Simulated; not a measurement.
# Rb (P6_3/mmc): convergence test of the plane-wave cutoff from a Python script

A script is to give a convergence test of the plane-wave cutoff; the system is Rb (P6_3/mmc).

All numbers are computed with an electronic-structure code, driven from Python. Level of theory: DFT LDA, plane waves, PAW.

## 1. The system

It takes space group P6_3/mmc (No. 194, hexagonal). The conventional cell has a = 5.089 Å, b = 5.089 Å, c = 16.884 Å, α = 90.00°, β = 90.00°, γ = 120.00°.

rb.xyz, read by the script:

```xyz
4
Lattice="5.08877978 0.0 0.0 -2.54438989 4.40701256 0.0 0.0 0.0 16.88372588" Properties=species:S:1:pos:R:3 pbc="T T T"
Rb    0.00000000    0.00000000    0.00000000
Rb   -0.00000003    2.93800839   12.66279441
Rb    0.00000000    0.00000000    8.44186294
Rb    2.54438991    1.46900417    4.22093147
```

## 2. The script

The input, rb.py:

```python
"""Convergence of Rb with the plane-wave cutoff."""

import dft as az
import matplotlib.pyplot as plt

FUNCTIONAL = "lda"
KSPACING = 0.29
OCCUPATIONS = "cold"

xtal = az.Crystal.from_extxyz("rb.xyz")

calc = (
    xtal.calculation()
    .functional(FUNCTIONAL)
    .kpoints(spacing=KSPACING)
    .occupations(OCCUPATIONS, width=150 * az.meV)  # the run then minimises F = E - TS
)

rows = []
for value in [250, 350, 450, 550, 650]:
    r = calc.basis(value).run(threads=1, pin="off").report
    rows.append((value, r["free_energy_ev"] / len(r["lattice"]["sites"]), r["n_iterations"], r["n_pw"]))

print(" cutoff (eV)   F/atom (eV)    iterations   plane waves")
for row in rows:
    print(f"{str(row[0]):>12s}  {row[1]:12.5f}  {row[2]:12d}  {row[3]:12d}")

# differences from the last row
for row in rows[:-1]:
    shift = 1000 * (row[1] - rows[-1][1])
    print(f"{row[0]}: {shift:+.2f} meV/atom" + ("  (within 5 meV)" if abs(shift) < 5 else ""))
plt.figure(figsize=(4.5, 3))
plt.plot([str(row[0]) for row in rows], [1000 * (row[1] - rows[-1][1]) for row in rows], "o-")
plt.xlabel("cutoff (eV)")
plt.ylabel("F - F(last) (meV/atom)")
plt.tight_layout()
plt.savefig("ecut.png", dpi=100)
```

## 3. What the engine is handed

The package turns the script's settings into the engine's input (first run):

```yaml
crystal:
  lattice:
    - [5.08877978, 0.0, 0.0]
    - [-2.54438989, 4.40701256, 0.0]
    - [0.0, 0.0, 16.88372588]
  atoms:
    - { symbol: Rb, position: [0.0, 0.0, 0.0] }
    - { symbol: Rb, position: [0.3333333293289361, 0.666666670448518, 0.75] }
    - { symbol: Rb, position: [0.0, 0.0, 0.5] }
    - { symbol: Rb, position: [0.6666666687059563, 0.3333333295514819, 0.25] }
basis:
  ecutwfc: 250.0
kpoints:
  mp_grid:
    kspacing: 0.29
hamiltonian:
  xc: lda
scf:
  occupations:
    method: cold
    width: 0.15
```

## 4. The run

Command:

```bash
> python rb.py
```

The program printed:

```text
DeckWarning: basis.ecutwfc = 250 eV is below the records' recommended 420 eV, and the density's cutoff is lower with it unless basis.ecutrho_ratio is high enough to keep the records' density cutoff: compare with a run at a higher cutoff
DeckWarning: basis.ecutwfc = 350 eV is below the records' recommended 420 eV, and the density's cutoff is lower with it unless basis.ecutrho_ratio is high enough to keep the records' density cutoff: compare with a run at a higher cutoff
 cutoff (eV)   F/atom (eV)    iterations   plane waves
         250   -3170.73018             6          3415
         350   -3170.74197             7          5613
         450   -3170.74222             6          8213
         550   -3170.74225             6         11117
         650   -3170.74225             6         14207
250: +12.08 meV/atom
350: +0.28 meV/atom  (within 5 meV)
450: +0.03 meV/atom  (within 5 meV)
550: +0.00 meV/atom  (within 5 meV)
```

(Warnings from the package without file and line.)

It took 27 s on 1 thread of Arm Neoverse V1, shared host; peak memory 0.62 GiB.

## 5. Inputs of later runs

The engine's inputs for some of the other runs:

Run 2, against run 1:

```diff
@@ -12 +12 @@
-  ecutwfc: 250.0
+  ecutwfc: 350.0
```

Run 3, against run 1:

```diff
@@ -12 +12 @@
-  ecutwfc: 250.0
+  ecutwfc: 450.0
```

Run 5, against run 1:

```diff
@@ -12 +12 @@
-  ecutwfc: 250.0
+  ecutwfc: 650.0
```

## 6. The runs side by side

From the records of these 5 runs:

```tsv
run	cutoff (eV)	energy from run 5 (meV/atom)	SCF cycles	CPU time (s)
1	250	12.08	6	3.2
2	350	0.28	7	3.6
3	450	0.03	6	3.8
4	550	0.00	6	6.6
5	650	0.00	6	7.6
```

Energies are free energies F = E - TS of the smeared occupations. 

## 7. Outcome

| quantity | value |
| --- | --- |
| runs compared | 5 |
| last run but one, from the last | +0.00 meV/atom |
| within 5 meV/atom of the last run from | 350 |

In words: Runs 1, 2: each has a cutoff under the recommended one; the sweep itself shows how far that matters. From 350 eV on it stays within 5 meV an atom of the value at 650 eV; the first row (250 eV) is off by 12.1 meV and the last but one by 0.00 meV. The energy falls steadily, as expected when plane waves are added. The last run costs about 2.4 times the first. This isn't the structure that Rb takes at ambient conditions. Shifts are counted from the last row, which is itself no proven limit. 
